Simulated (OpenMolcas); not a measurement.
# Rh⁵⁺ among point charges: CASSCF and CASPT2 levels and susceptibility, part 2 of 2

How does a field of 5 point charges split the states of Rh⁵⁺, and what χT follows?

OpenMolcas 26.06; ANO-RCC-VDZP, DKH2, active space 4 electrons in 5 orbitals (4d), orbitals: per spin and parity. Surroundings: 5 point charges of -2 e arranged as a square pyramid (C4v), 1.72 Å from the ion, with the axial distance 1.892 Å. The steps go on from the part before.

**7. CASPT2: IPEA 0.25, imaginary shift 0.1 (closed shells correlated: 4s 4p)**

Contents of a.inp:

```
>>> COPY JOB001 $Project.JobIph
&CASPT2
Multistate=5 1 2 3 4 5
NoMult
Frozen=14
IPEA=0.25
Imaginary=0.1
MaxIter=60
WThr=0.0 0.3 0.05
PrWF=0.5
NoMix
>>> COPY JOB002 $Project.JobIph
&CASPT2
Multistate=45 1 2 3 4 5 6 7 8 9 10 11 12 13 14 15 16 17 18 19 20 21 22
23 24 25 26 27 28 29 30 31 32 33 34 35 36 37 38 39 40 41 42 43 44 45
NoMult
Frozen=14
IPEA=0.25
Imaginary=0.1
MaxIter=60
WThr=0.0 0.3 0.05
PrWF=0.5
NoMix
>>> COPY JOB003 $Project.JobIph
&CASPT2
Multistate=50 1 2 3 4 5 6 7 8 9 10 11 12 13 14 15 16 17 18 19 20 21 22
23 24 25 26 27 28 29 30 31 32 33 34 35 36 37 38 39 40 41 42 43 44 45 46
47 48 49 50
NoMult
Frozen=14
IPEA=0.25
Imaginary=0.1
MaxIter=60
WThr=0.0 0.3 0.05
PrWF=0.5
NoMix
```

Output:

```text
Orbital specifications:
      -----------------------

      Symmetry species                           1
                                                 a
      Frozen orbitals                           14
      Inactive orbitals                          4
      Active orbitals                            5
      Secondary orbitals                        20
      Deleted orbitals                           0
      Number of basis functions                 43
Type of calculation                        SS-CASPT2
      Fock operator                              state-specific
      IPEA shift                                 0.25
      Real shift                                 0.00
      Imaginary shift                            0.10
      The input orbitals will be transformed to quasi-canonical
Reference energy:       -4789.8482838604
      E2 (Non-variational):      -0.2147376046
      Shift correction:          -0.0000828256
      E2 (Variational):          -0.2148204302
      Total energy:           -4790.0631042906
      Residual norm:              0.0000001829
      Reference weight:           0.96079
      Contributions to the CASPT2 correlation energy
      Active & Virtual Only:         -0.0294915600
      One Inactive Excited:          -0.1070793977
      Two Inactive Excited:          -0.0781666469
Reference energy:       -4789.8004075147
      E2 (Non-variational):      -0.2141314876
      Shift correction:          -0.0000820754
      E2 (Variational):          -0.2142135630
      Total energy:           -4790.0146210778
      Residual norm:              0.0000001967
      Reference weight:           0.96095
      Contributions to the CASPT2 correlation energy
      Active & Virtual Only:         -0.0290427604
      One Inactive Excited:          -0.1071090045
      Two Inactive Excited:          -0.0779797228
::    CASPT2 Root  1     Total energy:  -4790.06310429
::    CASPT2 Root  2     Total energy:  -4790.01462108
::    CASPT2 Root  3     Total energy:  -4789.97087967
::    CASPT2 Root  4     Total energy:  -4789.96844420
::    CASPT2 Root  5     Total energy:  -4789.96844420
Orbital specifications:
      -----------------------

      Symmetry species                           1
                                                 a
      Frozen orbitals                           14
      Inactive orbitals                          4
      Active orbitals                            5
      Secondary orbitals                        20
      Deleted orbitals                           0
      Number of basis functions                 43
Type of calculation                        SS-CASPT2
      Fock operator                              state-specific
      IPEA shift                                 0.25
      Real shift                                 0.00
      Imaginary shift                            0.10
      The input orbitals will be transformed to quasi-canonical
Reference energy:       -4789.7483535073
      E2 (Non-variational):      -0.2184945366
      Shift correction:          -0.0000884180
      E2 (Variational):          -0.2185829545
      Total energy:           -4789.9669364618
      Residual norm:              0.0000000684
      Reference weight:           0.96000
      Contributions to the CASPT2 correlation energy
      Active & Virtual Only:         -0.0295629638
      One Inactive Excited:          -0.1113357923
      Two Inactive Excited:          -0.0775957805
Reference energy:       -4789.7483535072
      E2 (Non-variational):      -0.2184945259
      Shift correction:          -0.0000884179
      E2 (Variational):          -0.2185829438
      Total energy:           -4789.9669364510
      Residual norm:              0.0000000684
      Reference weight:           0.96000
      Contributions to the CASPT2 correlation energy
      Active & Virtual Only:         -0.0295629549
      One Inactive Excited:          -0.1113357904
      Two Inactive Excited:          -0.0775957805
::    CASPT2 Root  1     Total energy:  -4789.96693646
::    CASPT2 Root  2     Total energy:  -4789.96693645
::    CASPT2 Root  3     Total energy:  -4789.96499706
::    CASPT2 Root  4     Total energy:  -4789.96214029
::    CASPT2 Root  5     Total energy:  -4789.95427022
::    CASPT2 Root  6     Total energy:  -4789.95266143
::    CASPT2 Root  7     Total energy:  -4789.95266144
::    CASPT2 Root  8     Total energy:  -4789.94496194
::    CASPT2 Root  9     Total energy:  -4789.94398516
::    CASPT2 Root 10     Total energy:  -4789.93720944
::    CASPT2 Root 11     Total energy:  -4789.93720947
::    CASPT2 Root 12     Total energy:  -4789.92576580
::    CASPT2 Root 13     Total energy:  -4789.91602115
::    CASPT2 Root 14     Total energy:  -4789.91483662
::    CASPT2 Root 15     Total energy:  -4789.91390976
::    CASPT2 Root 16     Total energy:  -4789.91390976
::    CASPT2 Root 17     Total energy:  -4789.90309292
::    CASPT2 Root 18     Total energy:  -4789.90113084
::    CASPT2 Root 19     Total energy:  -4789.90113085
::    CASPT2 Root 20     Total energy:  -4789.89304654
::    CASPT2 Root 21     Total energy:  -4789.89304654
::    CASPT2 Root 22     Total energy:  -4789.89385860
::    CASPT2 Root 23     Total energy:  -4789.88568973
::    CASPT2 Root 24     Total energy:  -4789.88557851
::    CASPT2 Root 25     Total energy:  -4789.86859739
::    CASPT2 Root 26     Total energy:  -4789.86533665
::    CASPT2 Root 27     Total energy:  -4789.86533665
::    CASPT2 Root 28     Total energy:  -4789.86077165
::    CASPT2 Root 29     Total energy:  -4789.84978556
::    CASPT2 Root 30     Total energy:  -4789.84978556
Orbital specifications:
      -----------------------

      Symmetry species                           1
                                                 a
      Frozen orbitals                           14
      Inactive orbitals                          4
      Active orbitals                            5
      Secondary orbitals                        20
      Deleted orbitals                           0
      Number of basis functions                 43
Type of calculation                        SS-CASPT2
      Fock operator                              state-specific
      IPEA shift                                 0.25
      Real shift                                 0.00
      Imaginary shift                            0.10
      The input orbitals will be transformed to quasi-canonical
Reference energy:       -4789.7116711372
      E2 (Non-variational):      -0.2180573425
      Shift correction:          -0.0000827425
      E2 (Variational):          -0.2181400849
      Total energy:           -4789.9298112222
      Residual norm:              0.0000008509
      Reference weight:           0.96062
      Contributions to the CASPT2 correlation energy
      Active & Virtual Only:         -0.0279290411
      One Inactive Excited:          -0.1142330420
      Two Inactive Excited:          -0.0758952594
Reference energy:       -4789.7052762205
      E2 (Non-variational):      -0.2215653094
      Shift correction:          -0.0000917275
      E2 (Variational):          -0.2216570369
      Total energy:           -4789.9269332574
      Residual norm:              0.0000000626
      Reference weight:           0.95893
      Contributions to the CASPT2 correlation energy
      Active & Virtual Only:         -0.0274278976
      One Inactive Excited:          -0.1198563544
      Two Inactive Excited:          -0.0742810574
::    CASPT2 Root  1     Total energy:  -4789.92981122
::    CASPT2 Root  2     Total energy:  -4789.92693326
::    CASPT2 Root  3     Total energy:  -4789.92693326
::    CASPT2 Root  4     Total energy:  -4789.92050337
::    CASPT2 Root  5     Total energy:  -4789.91776103
::    CASPT2 Root  6     Total energy:  -4789.90279042
::    CASPT2 Root  7     Total energy:  -4789.90279042
::    CASPT2 Root  8     Total energy:  -4789.90304947
::    CASPT2 Root  9     Total energy:  -4789.90115198
::    CASPT2 Root 10     Total energy:  -4789.88985409
::    CASPT2 Root 11     Total energy:  -4789.88985410
::    CASPT2 Root 12     Total energy:  -4789.89134736
::    CASPT2 Root 13     Total energy:  -4789.88841759
::    CASPT2 Root 14     Total energy:  -4789.88799122
::    CASPT2 Root 15     Total energy:  -4789.86265864
::    CASPT2 Root 16     Total energy:  -4789.85838305
::    CASPT2 Root 17     Total energy:  -4789.85236274
::    CASPT2 Root 18     Total energy:  -4789.85548852
::    CASPT2 Root 19     Total energy:  -4789.85548852
::    CASPT2 Root 20     Total energy:  -4789.84263428
::    CASPT2 Root 21     Total energy:  -4789.84263428
::    CASPT2 Root 22     Total energy:  -4789.83010382
::    CASPT2 Root 23     Total energy:  -4789.83010904
::    CASPT2 Root 24     Total energy:  -4789.83622298
::    CASPT2 Root 25     Total energy:  -4789.83168728
::    CASPT2 Root 26     Total energy:  -4789.83168729
::    CASPT2 Root 27     Total energy:  -4789.83344586
::    CASPT2 Root 28     Total energy:  -4789.81440185
::    CASPT2 Root 29     Total energy:  -4789.80352571
::    CASPT2 Root 30     Total energy:  -4789.80352572
```

This run: 10 s of run time, 1 thread, shared host.

SS-CASPT2: lowest energy less the reference's lowest, -0.2148 hartree; reference weights 0.951 to 0.961.

Spin-free states:

| state | degeneracy | E (cm-1) | free-ion L (%) |
| --- | --- | --- | --- |
| quintet | 1 | 0 | D (100) |
| quintet | 1 | 10641 | D (100) |
| quintet | 1 | 20241 | D (100) |
| quintet | 2 | 20775 | D (100) |
| triplet | 2 | 21106 | H (58) |
| triplet | 1 | 21532 | H (68) |
| triplet | 1 | 22159 | H (65) |
| triplet | 1 | 23886 | G (49) |
| triplet | 2 | 24239 | G (25) |
| triplet | 1 | 25929 | F (50) |
| triplet | 1 | 26144 | P (47) |
| triplet | 2 | 27631 | F (50) |
| singlet | 1 | 29254 | I (74) |
| singlet | 2 | 29886 | I (80) |
| triplet | 1 | 30142 | F (68) |
| singlet | 1 | 31297 | I (86) |
| singlet | 1 | 31899 | G (36) |
| triplet | 1 | 32281 | H (84) |
| triplet | 1 | 32541 | H (64) |
| triplet | 2 | 32744 | H (54) |
| triplet | 1 | 35118 | G (58) |
| singlet | 1 | 35128 | G (52) |
| singlet | 2 | 35185 | G (58) |
| singlet | 1 | 35544 | G (62) |

With spin-orbit coupling:

```csv
E (cm-1),Degeneracy,2S+1,g
0,1,5,
21,1,5,
350,2,5,0.00 0.00 3.29
460,1,5,
10900,1,5,
10980,2,5,0.00 0.00 4.66
11190,1,5,
11220,1,5,
18040,1,5,
18470,2,5,0.00 0.00 3.91
19750,1,5,
19790,1,5,
20170,1,3,
20450,2,5,0.00 0.00 3.69
20490,1,5,
20830,1,3,
21000,2,3,0.00 0.00 0.23
21280,2,3,0.00 0.00 0.88
21420,1,5,
21440,1,3,
21600,1,5,
21750,1,3,
21760,2,5,0.00 0.00 4.28
22140,1,3,
```

Powder χT (cm³ K/mol): 0.19 at 2 K, 0.48 at 5 K, 0.88 at 10 K, 1.25 at 20 K, 1.54 at 50 K, 1.76 at 100 K, 1.94 at 150 K, 2.08 at 200 K, 2.19 at 250 K, 2.26 at 300 K.

**8. The methods side by side**

A. CASSCF
B. SS-CASPT2, IPEA 0.25, imaginary shift 0.1 (closed shells correlated: 4s 4p)

| method | ground state | first state of that spin (cm-1) | first gap with spin-orbit (cm-1) | χT at 300 K |
| --- | --- | --- | --- | --- |
| A | quintet | quintet 10510 | 16.8 | 2.27 |
| B | quintet | quintet 10640 | 20.5 | 2.26 |

**9. Results**

This closing draws on all 2 parts.

| quantity | value |
| --- | --- |
| method | SS-CASPT2, IPEA 0.25, imaginary shift 0.1 (closed shells correlated: 4s 4p) |
| spin-free ground state | quintet, 1-fold in its orbital part |
| first state of the same spin within the active space | quintet at 10600 cm⁻¹ |
| lowest level | 1-fold |
| next level | 20.5 cm⁻¹ |
| χT at 300 K | 2.26 cm³ K/mol |
| effective moment at 300 K | 4.26 μB |

Cost by method:

| method | time of its own steps | time with the reference |
| --- | --- | --- |
| A. CASSCF | 26 s | 26 s |
| B. SS-CASPT2, IPEA 0.25, imaginary shift 0.1, +4s 4p | 10 s | 37 s |

Times are of one thread on a shared host.

In words: The spin-free ground state (quintet) comes to 100 % from free-ion D terms and keeps the highest spin of the shell. χT at 300 K is 2.26, against 3.01 cm³ K/mol for the spin alone, so spin-orbit coupling lowers it. An active space of the d shell alone favours high spin; real ions in strong fields can be low spin. The field of point charges can differ much from that of real complexes. With metal d orbitals alone active, the gaps between spin states are rough; where two lie within a few thousand cm-1, their order is open. This is an electrostatic model: the charges have no orbitals.

Cost: of two timed runs behind this, the shorter needed 10 s of wall time and the longer 26 s, on one thread (processor not recorded). Launch command: `OMP_NUM_THREADS=1 MOLCAS_MEM=1689 MOLCAS_PROJECT=a pymolcas a.inp > a.log`.
